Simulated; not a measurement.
# GaH₄+ (singlet): PBE, r2SCAN, PBE0, B3LYP, wB97M-V, B2PLYP, RPA-PBE over vertical spin and charge gaps, aug-cc-pVDZ

How well do these functionals follow the top wave-function level for GaH₄+ (singlet) over vertical spin and charge gaps?

The runs use an electronic-structure code, Gaussian basis; aug-cc-pVDZ, all electrons in the functionals, frozen cores in the correlation of double hybrids and RPA.

Plan: PBE, r2SCAN, PBE0, B3LYP, wB97M-V, B2PLYP, RPA-PBE, at charge 1, singlet; charge 0, doublet; charge 1, triplet.

11 further runs of the same task are left out: 8 for a known fault of the program, 3 set aside as unsound or not needed. Runs told in other sessions of the task aren't counted.

## 1. The geometry

The geometry is a PBE0/def2-TZVP stationary point (not a proven minimum). No spin-orbit coupling is included. The filled d shell of Ga may be among the frozen orbitals whatever the setting's name suggests.

5 atoms, charge 1, spin multiplicity 1.

Atoms are counted from 1 here; the program's logs count them from 0.

Bond lengths: Ga1–H2 1.527 Å, Ga1–H4 1.527 Å, H3–H5 0.765 Å. Angles: H2–Ga1–H4 169.3°.

Geometry (Å):

```csv
atom,x (Å),y (Å),z (Å)
Ga1,0.0000,0.0000,-0.0552
H2,0.0000,1.5207,-0.1979
H3,0.0000,0.3825,2.1069
H4,0.0000,-1.5207,-0.1979
H5,0.0000,-0.3825,2.1069
```

No dispersion term is added; wB97M-V holds VV10 nonlocal correlation. B3LYP takes the VWN-RPA correlation.

The geometry shown and the zero of energy belong to the point charge 1, singlet. The yardstick, FCI, and other wave-function levels (R restricted, U unrestricted, valence and pair active spaces) come from earlier runs.

## 2. PBE, charge 1, singlet

The input, in.yaml:

```yaml
crystal:
  periodic: [false, false, false]
  atoms:
    - {symbol: Ga, position_ang: [0.000000, 0.000000, -0.055194]}
    - {symbol: H, position_ang: [0.000000, 1.520673, -0.197915]}
    - {symbol: H, position_ang: [0.000000, 0.382522, 2.106890]}
    - {symbol: H, position_ang: [0.000000, -1.520673, -0.197915]}
    - {symbol: H, position_ang: [0.000000, -0.382522, 2.106890]}
basis:
  gaussian: {orbitals: aug-cc-pVDZ}
total_charge: 1
hamiltonian: {xc: {name: PBE}}
output: {orbitals: {seedname: orbitals}}
```

Run with:

```sh
$ dft run in.yaml --threads 1 --pin off --events-out ev --progress --plain --max-ram 3328MiB --backend cpu
```

Output:

```text
Functional definition: PBE
  name "PBE"
  cite "Perdew, Burke & Ernzerhof, Phys. Rev. Lett. 77, 3865 (1996) doi:10.1103/PhysRevLett.77.3865"
  parent pbe
  parameter kappa = 0.804
  parameter beta = 0.06672455060314922
  exchange = pbe_x(kappa = kappa, mu = beta*pi^2/3)
  correlation = pbe_c(beta = beta)
710 factors; their error is unknown
mean field evaluation 1: about -52423.4298 eV, gradient 1.8e1 eV
mean field evaluation 2: about -52424.2667 eV, gradient 1.1e1 eV
mean field evaluation 4: about -52424.6552 eV, gradient 2.2e-1 eV
mean field evaluation 8: about -52424.6462 eV, gradient 6.2e-2 eV
mean field -52424.64624141 eV, -1926.5702146704 hartree, gradient 1.6e-5 eV, S^2 0.000000; 0 other end points of the search recorded, 0 dependent functions left out
reference -52424.64627446 eV, -1926.5702158850 hartree; 17, 17 occupied and 55, 55 virtual orbitals, 710 factors
Total energy: -52424.64627446 eV, -1926.5702158850 hartree
```

Wall time 1 s (1 thread of AMD EPYC 7R13, shared host).

## 3. PBE, charge 0, doublet

in.yaml, as its differences from that of step 2:

```diff
@@ -10,3 +10,3 @@
   gaussian: {orbitals: aug-cc-pVDZ}
-total_charge: 1
+magnetization: {spin_polarized: true, initial_magnetization: 1}
 hamiltonian: {xc: {name: PBE}}
```

Launched as before.

Output:

```text
Functional definition: PBE
  name "PBE"
  cite "Perdew, Burke & Ernzerhof, Phys. Rev. Lett. 77, 3865 (1996) doi:10.1103/PhysRevLett.77.3865"
  parent pbe
  parameter kappa = 0.804
  parameter beta = 0.06672455060314922
  exchange = pbe_x(kappa = kappa, mu = beta*pi^2/3)
  correlation = pbe_c(beta = beta)
710 factors; their error is unknown
mean field evaluation 1: about -52429.7935 eV, gradient 1.2e1 eV
mean field evaluation 2: about -52430.4648 eV, gradient 7.4e0 eV
mean field evaluation 4: about -52430.7879 eV, gradient 1.2e-1 eV
mean field evaluation 8: about -52430.7792 eV, gradient 5.4e-2 eV
mean field evaluation 16: about -52429.5975 eV, gradient 2.2e0 eV
mean field -52430.77918488 eV, -1926.7955961858 hartree, gradient 1.6e-5 eV, S^2 0.753254; 0 other end points of the search recorded, 0 dependent functions left out
reference -52430.77928460 eV, -1926.7955998506 hartree; 18, 17 occupied and 54, 55 virtual orbitals, 710 factors
Total energy: -52430.77928460 eV, -1926.7955998506 hartree
```

Wall time 1.9 s (1 thread of AMD EPYC 7R13, shared host).

From the report: ⟨S²⟩ of the determinant 0.753 (pure doublet: 0.75).

From charge 1, singlet: -591.7 kJ/mol.

## 4. PBE, charge 1, triplet

in.yaml, as its differences from that of step 3:

```diff
@@ -10,3 +10,4 @@
   gaussian: {orbitals: aug-cc-pVDZ}
-magnetization: {spin_polarized: true, initial_magnetization: 1}
+total_charge: 1
+magnetization: {spin_polarized: true, initial_magnetization: 2}
 hamiltonian: {xc: {name: PBE}}
```

Launched as before.

Output, cut to the lines that bear on the results:

```text
Functional definition: PBE
  name "PBE"
  cite "Perdew, Burke & Ernzerhof, Phys. Rev. Lett. 77, 3865 (1996) doi:10.1103/PhysRevLett.77.3865"
  parent pbe
[...]
710 factors; their error is unknown
[...]
mean field -52418.84200208 eV, -1926.3569128091 hartree, gradient 9.5e-6 eV, S^2 2.007338; 11 other end points of the search recorded, 0 dependent functions left out
reference -52418.84204224 eV, -1926.3569142850 hartree; 18, 16 occupied and 54, 56 virtual orbitals, 710 factors
Total energy: -52418.84204224 eV, -1926.3569142850 hartree
```

It took 13 s on 1 thread of AMD EPYC 7R13, shared host.

From the report: ⟨S²⟩ of the determinant 2.007 (pure triplet: 2.00).

From charge 1, singlet: +560.0 kJ/mol.

## 5. r2SCAN, charge 1, singlet

in.yaml, as its differences from that of step 4:

```diff
@@ -11,4 +11,2 @@
 total_charge: 1
-magnetization: {spin_polarized: true, initial_magnetization: 2}
-hamiltonian: {xc: {name: PBE}}
-output: {orbitals: {seedname: orbitals}}
+hamiltonian: {xc: {name: r2SCAN}}
```

Same command.

Output:

```text
Functional definition: r2SCAN
  name "r2SCAN"
  cite "Furness, Kaplan, Ning, Perdew & Sun, J. Phys. Chem. Lett. 11, 8208 (2020) doi:10.1021/acs.jpclett.0c02405"
  cite "Furness, Kaplan, Ning, Perdew & Sun, J. Phys. Chem. Lett. 11, 9248 (2020) doi:10.1021/acs.jpclett.0c03077"
  parent r2scan
  parameter k0 = 0.174
  parameter k1 = 0.065
  parameter a1 = 4.9479
  exchange = r2scan_x(k0 = k0, k1 = k1, a1 = a1)
  correlation = r2scan_c
710 factors; their error is unknown
mean field evaluation 1: about -52431.7016 eV, gradient 1.4e1 eV
mean field evaluation 2: about -52432.2742 eV, gradient 7.2e0 eV
mean field evaluation 4: about -52432.4384 eV, gradient 1.6e-1 eV
mean field evaluation 8: about -52432.4279 eV, gradient 5.6e-2 eV
mean field -52432.42791189 eV, -1926.8561857857 hartree, gradient 1.8e-5 eV, S^2 0.000000; 0 other end points of the search recorded, 0 dependent functions left out
reference -52432.42792159 eV, -1926.8561861423 hartree; 17, 17 occupied and 55, 55 virtual orbitals, 710 factors
Total energy: -52432.42792159 eV, -1926.8561861423 hartree
```

Wall time 2.1 s (1 thread of AMD EPYC 7R13, shared host).

## 6. r2SCAN, charge 0, doublet

in.yaml, as its differences from that of step 5:

```diff
@@ -10,3 +10,3 @@
   gaussian: {orbitals: aug-cc-pVDZ}
-total_charge: 1
+magnetization: {spin_polarized: true, initial_magnetization: 1}
 hamiltonian: {xc: {name: r2SCAN}}
```

The command is unchanged.

Output:

```text
Functional definition: r2SCAN
  name "r2SCAN"
  cite "Furness, Kaplan, Ning, Perdew & Sun, J. Phys. Chem. Lett. 11, 8208 (2020) doi:10.1021/acs.jpclett.0c02405"
  cite "Furness, Kaplan, Ning, Perdew & Sun, J. Phys. Chem. Lett. 11, 9248 (2020) doi:10.1021/acs.jpclett.0c03077"
  parent r2scan
  parameter k0 = 0.174
  parameter k1 = 0.065
  parameter a1 = 4.9479
  exchange = r2scan_x(k0 = k0, k1 = k1, a1 = a1)
  correlation = r2scan_c
710 factors; their error is unknown
mean field evaluation 1: about -52438.0269 eV, gradient 9.7e0 eV
mean field evaluation 2: about -52438.5292 eV, gradient 5.3e0 eV
mean field evaluation 4: about -52438.6760 eV, gradient 1.4e-1 eV
mean field evaluation 8: about -52438.6665 eV, gradient 1.6e-2 eV
mean field evaluation 16: about -52437.3341 eV, gradient 3.0e0 eV
mean field -52438.66648336 eV, -1927.0854490587 hartree, gradient 2.7e-5 eV, S^2 0.758495; 0 other end points of the search recorded, 0 dependent functions left out
reference -52438.66652395 eV, -1927.0854505503 hartree; 18, 17 occupied and 54, 55 virtual orbitals, 710 factors
Total energy: -52438.66652395 eV, -1927.0854505503 hartree
```

Run time: 4 s. Hardware: 1 thread of AMD EPYC 7R13, shared host.

From the report: ⟨S²⟩ of the determinant 0.758 (pure doublet: 0.75).

From charge 1, singlet: -601.9 kJ/mol.

## 7. r2SCAN, charge 1, triplet

in.yaml, as its differences from that of step 6:

```diff
@@ -10,3 +10,5 @@
   gaussian: {orbitals: aug-cc-pVDZ}
-magnetization: {spin_polarized: true, initial_magnetization: 1}
+total_charge: 1
+magnetization: {spin_polarized: true, initial_magnetization: 2}
 hamiltonian: {xc: {name: r2SCAN}}
+output: {forces: true}
```

Same command.

Output, cut to the lines that bear on the results:

```text
Functional definition: r2SCAN
  name "r2SCAN"
  cite "Furness, Kaplan, Ning, Perdew & Sun, J. Phys. Chem. Lett. 11, 8208 (2020) doi:10.1021/acs.jpclett.0c02405"
  cite "Furness, Kaplan, Ning, Perdew & Sun, J. Phys. Chem. Lett. 11, 9248 (2020) doi:10.1021/acs.jpclett.0c03077"
  parent r2scan
[...]
710 factors; their error is unknown
[...]
mean field -52426.57517469 eV, -1926.6411016607 hartree, gradient 3.5e-5 eV, S^2 2.011996; 8 other end points of the search recorded, 0 dependent functions left out
[...]
reference -52426.57519094 eV, -1926.6411022581 hartree; 18, 16 occupied and 54, 56 virtual orbitals, 710 factors
Total energy: -52426.57519094 eV, -1926.6411022581 hartree
Atom 0 at     0.000000     0.000000    -0.055194 Å, force    -0.000000    -0.000000     1.098293 eV/Å
Atom 1 at     0.000000     1.520673    -0.197915 Å, force     0.000000     1.481941    -0.444195 eV/Å
Atom 2 at     0.000000     0.382522     2.106890 Å, force    -0.000000     0.324185    -0.104952 eV/Å
Atom 3 at     0.000000    -1.520673    -0.197915 Å, force     0.000000    -1.481941    -0.444195 eV/Å
Atom 4 at     0.000000    -0.382522     2.106890 Å, force    -0.000000    -0.324185    -0.104952 eV/Å
Dipole moment:     0.000000     0.000000     0.171256 e Å
```

Wall time 15 s (1 thread of AMD EPYC 7R13, shared host).

From the report: ⟨S²⟩ of the determinant 2.012 (pure triplet: 2.00).

From charge 1, singlet: +564.7 kJ/mol.

## 8. PBE0, charge 1, singlet

in.yaml, as its differences from that of step 7:

```diff
@@ -11,4 +11,3 @@
 total_charge: 1
-magnetization: {spin_polarized: true, initial_magnetization: 2}
-hamiltonian: {xc: {name: r2SCAN}}
-output: {forces: true}
+hamiltonian: {xc: {name: PBE0}}
+output: {orbitals: {seedname: orbitals}}
```

The command is unchanged.

Output:

```text
Functional definition: PBE0
  name "PBE0"
  cite "Adamo & Barone, J. Chem. Phys. 110, 6158 (1999) doi:10.1063/1.478522"
  cite "Perdew, Burke & Ernzerhof, Phys. Rev. Lett. 77, 3865 (1996) doi:10.1103/PhysRevLett.77.3865"
  parent pbe
  parameter a = 0.25
  parameter kappa = 0.804
  parameter beta = 0.06672455060314922
  exchange = (1 - a)*pbe_x(kappa = kappa, mu = beta*pi^2/3) + a*exact_x
  correlation = pbe_c(beta = beta)
781 factors; their error is unknown
mean field evaluation 1: about -52425.1571 eV, gradient 1.1e1 eV
mean field evaluation 2: about -52425.5819 eV, gradient 3.7e0 eV
mean field evaluation 4: about -52425.6273 eV, gradient 7.6e-2 eV
mean field evaluation 8: about -52425.8889 eV, gradient 1.3e-4 eV
mean field -52425.88889107 eV, -1926.6158812029 hartree, gradient 2.6e-5 eV, S^2 0.000000; 0 other end points of the search recorded, 0 dependent functions left out
reference -52425.88891455 eV, -1926.6158820657 hartree; 17, 17 occupied and 55, 55 virtual orbitals, 781 factors
Total energy: -52425.88891455 eV, -1926.6158820657 hartree
```

It took 1.1 s on 1 thread of AMD EPYC 7R13, shared host.

## 9. PBE0, charge 0, doublet

in.yaml, as its differences from that of step 8:

```diff
@@ -10,3 +10,3 @@
   gaussian: {orbitals: aug-cc-pVDZ}
-total_charge: 1
+magnetization: {spin_polarized: true, initial_magnetization: 1}
 hamiltonian: {xc: {name: PBE0}}
```

The command is unchanged.

Output:

```text
Functional definition: PBE0
  name "PBE0"
  cite "Adamo & Barone, J. Chem. Phys. 110, 6158 (1999) doi:10.1063/1.478522"
  cite "Perdew, Burke & Ernzerhof, Phys. Rev. Lett. 77, 3865 (1996) doi:10.1103/PhysRevLett.77.3865"
  parent pbe
  parameter a = 0.25
  parameter kappa = 0.804
  parameter beta = 0.06672455060314922
  exchange = (1 - a)*pbe_x(kappa = kappa, mu = beta*pi^2/3) + a*exact_x
  correlation = pbe_c(beta = beta)
742 factors; integrals over basis functions are off by at most 1.0e-3 eV
mean field evaluation 1: about -52431.6780 eV, gradient 6.8e0 eV
mean field evaluation 2: about -52431.9535 eV, gradient 2.6e0 eV
mean field evaluation 4: about -52431.9870 eV, gradient 7.0e-1 eV
mean field evaluation 8: about -52431.9989 eV, gradient 3.4e-2 eV
mean field evaluation 16: about -52431.3737 eV, gradient 2.6e0 eV
mean field -52431.99888186 eV, -1926.8404192230 hartree, gradient 3.5e-5 eV, S^2 0.755208; 1 other end points of the search recorded, 0 dependent functions left out
reference -52431.99895189 eV, -1926.8404217968 hartree; 18, 17 occupied and 54, 55 virtual orbitals, 742 factors
Total energy: -52431.99895189 eV, -1926.8404217968 hartree
```

It took 2.6 s on 1 thread of AMD EPYC 7R13, shared host.

From the report: ⟨S²⟩ of the determinant 0.755 (pure doublet: 0.75).

From charge 1, singlet: -589.5 kJ/mol.

## 10. PBE0, charge 1, triplet

in.yaml, as its differences from that of step 9:

```diff
@@ -10,4 +10,5 @@
   gaussian: {orbitals: aug-cc-pVDZ}
-magnetization: {spin_polarized: true, initial_magnetization: 1}
+total_charge: 1
+magnetization: {spin_polarized: true, initial_magnetization: 2}
 hamiltonian: {xc: {name: PBE0}}
-output: {orbitals: {seedname: orbitals}}
+output: {forces: true, orbitals: {seedname: orbitals}}
```

Launched as before.

Output, cut to the lines that bear on the results:

```text
Functional definition: PBE0
  name "PBE0"
  cite "Adamo & Barone, J. Chem. Phys. 110, 6158 (1999) doi:10.1063/1.478522"
  cite "Perdew, Burke & Ernzerhof, Phys. Rev. Lett. 77, 3865 (1996) doi:10.1103/PhysRevLett.77.3865"
  parent pbe
[...]
742 factors; integrals over basis functions are off by at most 1.0e-3 eV
[...]
mean field -52419.90477011 eV, -1926.3959688138 hartree, gradient 1.2e-5 eV, S^2 2.013587; 5 other end points of the search recorded, 0 dependent functions left out
[...]
reference -52419.90480007 eV, -1926.3959699149 hartree; 18, 16 occupied and 54, 56 virtual orbitals, 742 factors
Total energy: -52419.90480007 eV, -1926.3959699149 hartree
Atom 0 at     0.000000     0.000000    -0.055194 Å, force     0.000000    -0.000000     1.043961 eV/Å
Atom 1 at     0.000000     1.520673    -0.197915 Å, force    -0.000000     1.577322    -0.432551 eV/Å
Atom 2 at     0.000000     0.382522     2.106890 Å, force     0.000000     0.426414    -0.089429 eV/Å
Atom 3 at     0.000000    -1.520673    -0.197915 Å, force    -0.000000    -1.577322    -0.432551 eV/Å
Atom 4 at     0.000000    -0.382522     2.106890 Å, force     0.000000    -0.426414    -0.089429 eV/Å
Dipole moment:     0.000000     0.000000     0.157348 e Å
```

Run time: 8 s. Hardware: 1 thread of AMD EPYC 7R13, shared host.

From the report: ⟨S²⟩ of the determinant 2.014 (pure triplet: 2.00).

From charge 1, singlet: +577.4 kJ/mol.

## 11. B3LYP, charge 1, singlet

in.yaml, as its differences from that of step 10:

```diff
@@ -11,4 +11,2 @@
 total_charge: 1
-magnetization: {spin_polarized: true, initial_magnetization: 2}
-hamiltonian: {xc: {name: PBE0}}
-output: {forces: true, orbitals: {seedname: orbitals}}
+hamiltonian: {xc: {name: B3LYP}}
```

Launched as before.

Output:

```text
Functional definition: B3LYP
  name "B3LYP"
  cite "Stephens, Devlin, Chabalowski & Frisch, J. Phys. Chem. 98, 11623 (1994) doi:10.1021/j100096a001"
  cite "Becke, Phys. Rev. A 38, 3098 (1988) doi:10.1103/PhysRevA.38.3098"
  cite "Lee, Yang & Parr, Phys. Rev. B 37, 785 (1988) doi:10.1103/PhysRevB.37.785"
  cite "Vosko, Wilk & Nusair, Can. J. Phys. 58, 1200 (1980) doi:10.1139/p80-159"
  parameter a0 = 0.2
  parameter ax = 0.72
  parameter ac = 0.81
  exchange = (1 - a0 - ax)*slater_x + ax*b88_x + a0*exact_x
  correlation = (1 - ac)*vwn_rpa_c + ac*lyp_c
778 factors; their error is unknown
mean field evaluation 1: about -52433.6375 eV, gradient 1.3e1 eV
mean field evaluation 2: about -52434.2282 eV, gradient 5.0e0 eV
mean field evaluation 4: about -52434.3128 eV, gradient 9.3e-2 eV
mean field evaluation 8: about -52434.5200 eV, gradient 1.6e-4 eV
mean field -52434.51999676 eV, -1926.9330684869 hartree, gradient 3.7e-5 eV, S^2 0.000000; 0 other end points of the search recorded, 0 dependent functions left out
reference -52434.52021953 eV, -1926.9330766733 hartree; 17, 17 occupied and 55, 55 virtual orbitals, 778 factors
Total energy: -52434.52021953 eV, -1926.9330766733 hartree
```

It took 1.2 s on 1 thread of AMD EPYC 7R13, shared host.

## 12. B3LYP, charge 0, doublet

in.yaml, as its differences from that of step 11:

```diff
@@ -10,3 +10,3 @@
   gaussian: {orbitals: aug-cc-pVDZ}
-total_charge: 1
+magnetization: {spin_polarized: true, initial_magnetization: 1}
 hamiltonian: {xc: {name: B3LYP}}
```

Same command.

Output, cut to the lines that bear on the results:

```text
Functional definition: B3LYP
  name "B3LYP"
  cite "Stephens, Devlin, Chabalowski & Frisch, J. Phys. Chem. 98, 11623 (1994) doi:10.1021/j100096a001"
  cite "Becke, Phys. Rev. A 38, 3098 (1988) doi:10.1103/PhysRevA.38.3098"
  cite "Lee, Yang & Parr, Phys. Rev. B 37, 785 (1988) doi:10.1103/PhysRevB.37.785"
  cite "Vosko, Wilk & Nusair, Can. J. Phys. 58, 1200 (1980) doi:10.1139/p80-159"
[...]
742 factors; integrals over basis functions are off by at most 1.0e-3 eV
[...]
mean field -52440.64934635 eV, -1927.1583179297 hartree, gradient 4.4e-5 eV, S^2 0.753213; 1 other end points of the search recorded, 0 dependent functions left out
reference -52440.64965741 eV, -1927.1583293608 hartree; 18, 17 occupied and 54, 55 virtual orbitals, 742 factors
Total energy: -52440.64965741 eV, -1927.1583293608 hartree
```

Run time: 2.9 s. Hardware: 1 thread of AMD EPYC 7R13, shared host.

From the report: ⟨S²⟩ of the determinant 0.753 (pure doublet: 0.75).

From charge 1, singlet: -591.4 kJ/mol.

## 13. B3LYP, charge 1, triplet

in.yaml, as its differences from that of step 12:

```diff
@@ -10,3 +10,4 @@
   gaussian: {orbitals: aug-cc-pVDZ}
-magnetization: {spin_polarized: true, initial_magnetization: 1}
+total_charge: 1
+magnetization: {spin_polarized: true, initial_magnetization: 2}
 hamiltonian: {xc: {name: B3LYP}}
```

Launched as before.

Output, cut to the lines that bear on the results:

```text
Functional definition: B3LYP
  name "B3LYP"
  cite "Stephens, Devlin, Chabalowski & Frisch, J. Phys. Chem. 98, 11623 (1994) doi:10.1021/j100096a001"
  cite "Becke, Phys. Rev. A 38, 3098 (1988) doi:10.1103/PhysRevA.38.3098"
  cite "Lee, Yang & Parr, Phys. Rev. B 37, 785 (1988) doi:10.1103/PhysRevB.37.785"
  cite "Vosko, Wilk & Nusair, Can. J. Phys. 58, 1200 (1980) doi:10.1139/p80-159"
[...]
742 factors; integrals over basis functions are off by at most 1.0e-3 eV
[...]
mean field -52428.49066912 eV, -1926.7114947830 hartree, gradient 1.9e-5 eV, S^2 2.012504; 4 other end points of the search recorded, 0 dependent functions left out
reference -52428.49089961 eV, -1926.7115032531 hartree; 18, 16 occupied and 54, 56 virtual orbitals, 742 factors
Total energy: -52428.49089961 eV, -1926.7115032531 hartree
```

It took 7.5 s on 1 thread of AMD EPYC 7R13, shared host.

From the report: ⟨S²⟩ of the determinant 2.013 (pure triplet: 2.00).

From charge 1, singlet: +581.7 kJ/mol.

## 14. wB97M-V, charge 1, singlet

in.yaml, as its differences from that of step 13:

```diff
@@ -11,3 +11,3 @@
 total_charge: 1
-magnetization: {spin_polarized: true, initial_magnetization: 2}
-hamiltonian: {xc: {name: B3LYP}}
+hamiltonian: {xc: {name: wB97M-V}}
+output: {orbitals: {seedname: orbitals}}
```

Same command.

Output, cut to the lines that bear on the results:

```text
Functional definition: wB97M-V
  name "wB97M-V"
  cite "Mardirossian & Head-Gordon, J. Chem. Phys. 144, 214110 (2016) doi:10.1063/1.4952647"
  cite "Becke, J. Chem. Phys. 107, 8554 (1997) doi:10.1063/1.475007"
  cite "Vydrov & Van Voorhis, J. Chem. Phys. 133, 244103 (2010) doi:10.1063/1.3521275"
  # Of w^i u^j: cxij and so on, Table III.
[...]
  gx(w, u) = 1 - cx + cx01*u + cx10*w
  gss(w, u) = css00 + css04*u^4 + css10*w + css20*w^2 + css43*w^4*u^3
  gos(w, u) = cos00 + cos10*w + (cos20 + cos21*u)*w^2 + (cos60 + cos61*u)*w^6
[...]
      + integral(e_c_pw_mod_opposite_spin*gos(b97_w_opposite, b97_u_opposite)) + vv10(b, c)
754 factors; their error is unknown
295 factors; integrals over basis functions are off by at most 1.3e-5 eV
[...]
mean field -52429.55554108 eV, -1926.7506281055 hartree, gradient 3.2e-5 eV, S^2 0.000000; 0 other end points of the search recorded, 0 dependent functions left out
reference -52429.55558052 eV, -1926.7506295548 hartree; 17, 17 occupied and 55, 55 virtual orbitals, 754 factors
Total energy: -52429.55558052 eV, -1926.7506295548 hartree
```

It took 4 s on 1 thread of AMD EPYC 7R13, shared host.

[end of part 1 of 2]
